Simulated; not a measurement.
**Pt3Pb: stress in a strained cell**

Aim: deform Pt3Pb (zz strain of +2 %) and compute stress, forces and field gradients with LAPW, PAW and all-electron datasets made for the crystal.

Computed with an electronic-structure code (DFT LDA, scalar-relativistic, unless a step's input says otherwise).

## (1) The structure to begin with

The structure is cubic, space group Pm-3m (No. 221). Conventional cell: a = 4.058 Å, b = 4.058 Å, c = 4.058 Å, α = 90.00°, β = 90.00°, γ = 90.00°. Around Pt (site symmetry 4/mmm) lie 8 Pt at 2.87 Å and 4 Pb at 2.87 Å. Pb (site symmetry m-3m) has 12 Pt at 2.87 Å in its first shell of neighbours.

As a file:

```cif
data_structure
_symmetry_space_group_name_H-M 'Pm-3m'
_symmetry_Int_Tables_number 221
_cell_length_a 4.0580
_cell_length_b 4.0580
_cell_length_c 4.0580
_cell_angle_alpha 90.000
_cell_angle_beta 90.000
_cell_angle_gamma 90.000
_cell_volume 66.82
loop_
_atom_site_label
_atom_site_type_symbol
_atom_site_symmetry_multiplicity
_atom_site_Wyckoff_symbol
_atom_site_fract_x
_atom_site_fract_y
_atom_site_fract_z
_atom_site_occupancy
Pt1 Pt 3 c 0.00000 0.50000 0.50000 1
Pb1 Pb 1 a 0.00000 0.00000 0.00000 1
```

The file gives the conventional cell by its symmetry; the runs use the cell typed in the input.

Atoms are numbered in the order of the input: Pt1, Pt2, Pt3, Pb4.

## (2) The deformed structure

Space group Pm-3m before, P4/mmm after.

## (3) Full-potential LAPW

Input file input.yaml:

```yaml
crystal:
  lattice:
    - [4.058, 0.0, 0.0]
    - [0.0, 4.058, 0.0]
    - [0.0, 0.0, 4.13916]
  atoms:
    - { symbol: Pt, position: [0.0, 0.5, 0.5] }
    - { symbol: Pt, position: [0.5, 0.0, 0.5] }
    - { symbol: Pt, position: [0.5, 0.5, 0.0] }
    - { symbol: Pb, position: [0.0, 0.0, 0.0] }
kpoints:
  mp_grid: { grid: [9, 9, 9] }
  band_path:
    path:
      - [0.0, 0.0, 0.0]
      - [0.0, 0.5, 0.0]
      - [0.5, 0.5, 0.0]
      - [0.0, 0.0, 0.0]
      - [0.0, 0.0, 0.5]
      - [0.0, 0.5, 0.5]
      - [0.5, 0.5, 0.5]
      - [0.0, 0.0, 0.5]
      - [0.0, 0.5, 0.0]
    npoints: 5
scf:
  occupations: { method: fermi_dirac, width: 0.03 }
hamiltonian:
  xc: lda
  pseudopotentials: { kind: all_electron, lapw: { basis_error: 0.001 } }
output:
  forces: true
  stress: true
  eigenvalues: true
```

The run is started by

```console
$ dft run input.yaml --threads 1 --pin off --max-ram 4096MiB --backend cpu --events-out ev --progress --plain --runs-dir out
```

Standard output (excerpt; [...] marks lines left out):

```text
LAPW: plane waves up to 8.120 Å⁻¹, error target 1.0e-3 eV per atom; small_component_spin mean_spin; Pt in spheres of 1.430 Å, 42 of its electrons in bands, Dirac shells []; Pb in spheres of 1.439 Å, 36 of its electrons in bands, Dirac shells []
[...]
Pseudopotentials: kind: all_electron
Pseudopotential: Pt, LAPW, valence charge 42, Koelling and Harmon's equation, gaussian nucleus
Pseudopotential: Pb, LAPW, valence charge 36, Koelling and Harmon's equation, gaussian nucleus
Functional definition: SPW92
[...]
Crystal: 4 atoms, lattice volume = 68.161 Å³
Basis set: ecut = 251.2033624108667 eV, 619 PW (Γ), exchange–correlation at level 2
Bands: 98, of which v1, the nominal top of the filled ones, is band 81 counted from 1 (80 counted from 0)
Symmetry: 16 space group operations
Space group: P4/mmm (ITA 123), of the structure as read, at distance tolerance 4.1e-5 Å
k-points: 75 of 729
[...]
SCF iter   1: F=—  HF=-2069802.308765 eV  |F-HF|=—  |Δ(HF+E_count)|=         —  Δρ=2.12e-2  dr2=1.59e-1  ethr=9.78e-5  ⟨swp⟩=3.0  Hψ=45649  notcnv=0
[...]
the basis was enlarged: its passes take 845.6 KiB over the memory plan, 1 of 1 planned eigensolver slots
[...]
SCF iter  12: F=-2069801.470015 eV  HF=-2069801.470015 eV  |F-HF|=1.15e-7  |Δ(HF+E_count)|=   1.14e-8  Δρ=1.08e-5  dr2=9.52e-8  ethr=2.79e-10  ⟨swp⟩=2.0  Hψ=21384  notcnv=0
[...]
NSCF: frozen V_eff on 41 k-points
SCF converged after 12 iterations
Free energy (F): -2069801.470015 eV
[...]
E sigma→0 (E₀):  -2069801.468384 eV
Entropy (-TS):   -0.003262 eV (-0.816 meV/atom)
Fermi energy:    26.074846 eV
[...]
--- Forces (eV/Å), atoms counted from 1 ---
  atom   1  Pt    -0.00000000     0.00000000     0.00000000
  atom   2  Pt    -0.00000000    -0.00000000     0.00000000
  atom   3  Pt     0.00000000    -0.00000000     0.00000000
  atom   4  Pb     0.00000000     0.00000000     0.00000000
[...]
--- Stress (GPa, compression-positive) ---
       -6.078207       0.000000       0.000000
        0.000000      -6.078207       0.000000
        0.000000       0.000000      -7.789609
  P = ⅓ Tr σ = -6.6487 GPa (-66.487 kbar)
--- Band table (eV; the first three rows and the last of 75) ---
[...]
```

Run time: 4.7 min. Hardware: 1 thread of Arm Neoverse V1, shared host; peak memory 1.2 GiB.

Result: pressure -6.65 GPa; no gap.

## (4) PAW with frozen cores

Input file input.yaml:

```yaml
crystal:
  lattice:
    - [4.058, 0.0, 0.0]
    - [0.0, 4.058, 0.0]
    - [0.0, 0.0, 4.13916]
  atoms:
    - { symbol: Pt, position: [0.0, 0.5, 0.5] }
    - { symbol: Pt, position: [0.5, 0.0, 0.5] }
    - { symbol: Pt, position: [0.5, 0.5, 0.0] }
    - { symbol: Pb, position: [0.0, 0.0, 0.0] }
kpoints:
  mp_grid: { grid: [9, 9, 9] }
scf:
  occupations: { method: fermi_dirac, width: 0.03 }
hamiltonian:
  xc: lda
  pseudopotentials: { kind: paw }
output:
  forces: true
  stress: true
  eigenvalues: true
  efg: { contact_densities: true }
  write_density: true
  write_potential: true
  elf: true
  volumetric_format: npy
```

The run is started by

```console
$ dft run input.yaml --threads 1 --pin off --max-ram 4096MiB --backend cpu --events-out ev --progress --plain --runs-dir out
```

Standard output (excerpt; [...] marks lines left out):

```text
Pt, Pb: output.efg is read without spin–orbit coupling, which moves field gradients at and beside such atoms by some per cent and up to a factor of two; PAW files take it under magnetization.noncollinear and magnetization.spin_orbit
[...]
Pseudopotentials: kind: paw
Pseudopotential: Pt, paw, valence charge 18, recommended cutoff 420 eV (normal)
Pseudopotential: Pb, paw, valence charge 14, recommended cutoff 420 eV (normal)
[... 1 set-up line as earlier in the session ...]
[...]
Crystal: 4 atoms, lattice volume = 68.161 Å³
Basis set: ecut = 420 eV, 1357 PW (Γ)
Bands: 41, of which v1, the nominal top of the filled ones, is band 34 counted from 1 (33 counted from 0)
[... 2 set-up lines as earlier in the session ...]
k-points: 75 of 729
[...]
--- Stress (GPa, compression-positive) ---
       -6.088304       0.000000       0.000000
        0.000000      -6.088304       0.000000
        0.000000       0.000000      -7.798584
  P = ⅓ Tr σ = -6.6584 GPa (-66.584 kbar)
--- PAW observables at the nuclei: V_zz in 10²¹ V/m², potentials from the cell's mean, atoms counted from 1 ---
  atom   1  Pt V_zz =   -15.233795   η = 0.1207   by run symmetry: allowed
            electrostatic potential = -16127.083235 V   contact ρ = 12038466.556443 e/Å³
  atom   2  Pt V_zz =   -15.233795   η = 0.1207   by run symmetry: allowed
            electrostatic potential = -16127.083235 V   contact ρ = 12038466.556443 e/Å³
  atom   3  Pt V_zz =   -14.447718   η = 0.0000   by run symmetry: allowed
            electrostatic potential = -16127.052695 V   contact ρ = 12038468.653815 e/Å³
  atom   4  Pb V_zz =    +1.678264   η = 0.0000   by run symmetry: allowed
            electrostatic potential = -17492.541181 V   contact ρ = 16468544.308622 e/Å³
--- Band table (eV; the first three rows and the last of 75) ---
[...]
```

It took 19 s on 1 thread of Arm Neoverse V1, shared host; peak memory 0.5 GiB.

Result: pressure -6.66 GPa; no gap; Vzz Pt1 -15.23 (η = 0.12), Pt3 -14.45 (η = 0.00), Pb4 1.68 (η = 0.00) (10²¹ V/m²).

Density in a lattice plane of the grid's cell (edges 4.06 and 4.14 Å, at 0.000 of the third edge), which holds Pt and Pb.

Ten even steps from '0' (0.11 e/Å³) to '9' (11.60 e/Å³):
```
765310000000000000001356
443210000000000000001234
221100000000000000000112
110000000000000000000001
000000000000000000000000
000000000011111000000000
000000001123432110000000
000000001356765310000000
000000012578987521000000
000000013589998531000000
000000012578987521000000
000000001356765310000000
000000001123432110000000
000000000011111000000000
000000000000000000000000
110000000000000000000001
221100000000000000000112
443210000000000000001234
765310000000000000001356
985321000000000000012358
```
Columns run along the first of these edges and rows up along the second, over one cell in 24 and 20 even steps from the bottom left corner. Atoms in the plane (fractional): Pt at (0.50, 0.50), Pb at (0.00, 0.00).

ELF in the same plane.

Ten even steps from ' ' (0.00) to '@' (0.67):
```
      ::==++==----::..........::----==++==::    
  ..::--==++==----::::::::::::::----==++==--::..
----==++++==----------::::::----------==++++==--
++++++++==------------------------------==++++++
========--------======++++++======--------======
--------------==++++****##****++++==------------
::::::::----==++**##%%%%%%%%%%##**++==----::::::
..::::::--====**##%%@@@@@@@@@@%%##**====--::::::
....::::--==++**%%@@@@@@@@@@@@@@%%**++==--::::..
......::--==++**%%@@@@@@@@@@@@@@%%**++==--::....
....::::--==++**%%@@@@@@@@@@@@@@%%**++==--::::..
..::::::--====**##%%@@@@@@@@@@%%##**====--::::::
::::::::----==++**##%%%%%%%%%%##**++==----::::::
--------------==++++****##****++++==------------
========--------======++++++======--------======
++++++++==------------------------------==++++++
----==++++==----------::::::----------==++++==--
  ..::--==++==----::::::::::::::----==++==--::..
      ::==++==----::..........::----==++==::    
      ..--++==----::..........::----==++--..    
```
Columns run along the first of these edges and rows up along the second, over one cell in 24 and 20 even steps from the bottom left corner. Atoms in the plane (fractional): Pt at (0.50, 0.50), Pb at (0.00, 0.00).

Both are smooth fields of the valence electrons: close to the nuclei they are not physical.

## (5) Datasets made for this crystal

Edit input.yaml of step 4 so:

```diff
@@ -16,3 +16,3 @@
   xc: lda
-  pseudopotentials: { kind: paw }
+  pseudopotentials: { kind: all_electron, datasets: crystal }
 output:
@@ -22,5 +22 @@
   efg: { contact_densities: true }
-  write_density: true
-  write_potential: true
-  elf: true
-  volumetric_format: npy
```

The run is started by

```console
$ dft run input.yaml --threads 1 --pin off --max-ram 4096MiB --backend cpu --events-out ev --progress --plain --runs-dir out
```

Standard output (excerpt; [...] marks lines left out):

```text
[...]
band count auto-derived: 28 (N_el = 44.0; filled up to band 22; 27 by the electrons, moments and atoms)
Pt, Pb: output.efg is read without spin–orbit coupling, which moves field gradients at and beside such atoms by some per cent and up to a factor of two; PAW files take it under magnetization.noncollinear and magnetization.spin_orbit
[...]
[... 1 set-up line as earlier in the session ...]
Pseudopotential: Pt, paw, valence charge 18, recommended cutoff 280 eV (normal), Koelling and Harmon's equation, gaussian nucleus
Pseudopotential: Pb, paw, valence charge 22, recommended cutoff 280 eV (normal), Koelling and Harmon's equation, gaussian nucleus
[... 1 set-up line as earlier in the session ...]
[...]
Crystal: 4 atoms, lattice volume = 68.161 Å³
Basis set: ecut = 280 eV, 739 PW (Γ)
Bands: 28, of which v1, the nominal top of the filled ones, is band 22 counted from 1 (21 counted from 0)
[...]
        0.000000      -6.075856       0.000000
        0.000000       0.000000      -7.787442
  P = ⅓ Tr σ = -6.6464 GPa (-66.464 kbar)
  It holds what live shells' own plane waves past their cutoff add
--- PAW observables at the nuclei: V_zz in 10²¹ V/m², potentials from the cell's mean, atoms counted from 1 ---
  atom   1  Pt V_zz =   -15.637441   η = 0.1219   by run symmetry: allowed
            electrostatic potential = -16120.612272 V   contact ρ = 12031106.014171 e/Å³
  atom   2  Pt V_zz =   -15.637441   η = 0.1219   by run symmetry: allowed
            electrostatic potential = -16120.612273 V   contact ρ = 12031106.014186 e/Å³
  atom   3  Pt V_zz =   -14.829410   η = 0.0000   by run symmetry: allowed
            electrostatic potential = -16120.579548 V   contact ρ = 12031108.215442 e/Å³
  atom   4  Pb V_zz =    +1.631678   η = 0.0000   by run symmetry: allowed
            electrostatic potential = -17485.738354 V   contact ρ = 16456764.265679 e/Å³
--- Band table (eV; the first three rows and the last of 75) ---
[... band rows left out ...]
[...]
```

Run time: 34 s. Hardware: 1 thread of Arm Neoverse V1, shared host; peak memory 0.88 GiB.

Result: pressure -6.65 GPa; no gap; Vzz Pt1 -15.64 (η = 0.12), Pt3 -14.83 (η = 0.00), Pb4 1.63 (η = 0.00) (10²¹ V/m²).

## (6) Stress and forces compared

Stress (GPa, compression positive):

```
          method     xx     yy     zz    yz    xz    xy
            LAPW  -6.08  -6.08  -7.79  0.00  0.00  0.00
             PAW  -6.09  -6.09  -7.80  0.00  0.00  0.00
crystal datasets  -6.08  -6.08  -7.79  0.00  0.00  0.00
```

| method | pressure (GPa) | Vzz Pt1 (10²¹ V/m²) | Vzz Pt3 (10²¹ V/m²) | Vzz Pb4 (10²¹ V/m²) | SCF cycles, by the record's count |
| --- | --- | --- | --- | --- | --- |
| LAPW | -6.65 | – | – | – | 12 |
| PAW | -6.66 | -15.23 | -14.45 | 1.68 | 6 |
| crystal datasets | -6.65 | -15.64 | -14.83 | 1.63 | 9 |

## (7) Outcome

```
                                 quantity                                              value
                                 pressure  LAPW -6.65, PAW -6.66, crystal datasets -6.65 GPa
largest shear or deviatoric stress (LAPW)                                           1.14 GPa
```

**Reading.** The largest part of the stress beyond the pressure is 1.14 GPa in size, in the zz component; the atoms are carried along and not relaxed. No run of the undeformed cell stands beside it, so pressure and stress hold what the given cell had before the change, as far as its symmetry allows. PAW: stress within 0.02 GPa of LAPW. Crystal datasets: stress within 0.01 GPa of LAPW. Spin-orbit coupling is left out, though the cell holds Pb; in elements this heavy it can shift bands and gaps by tenths of an eV.
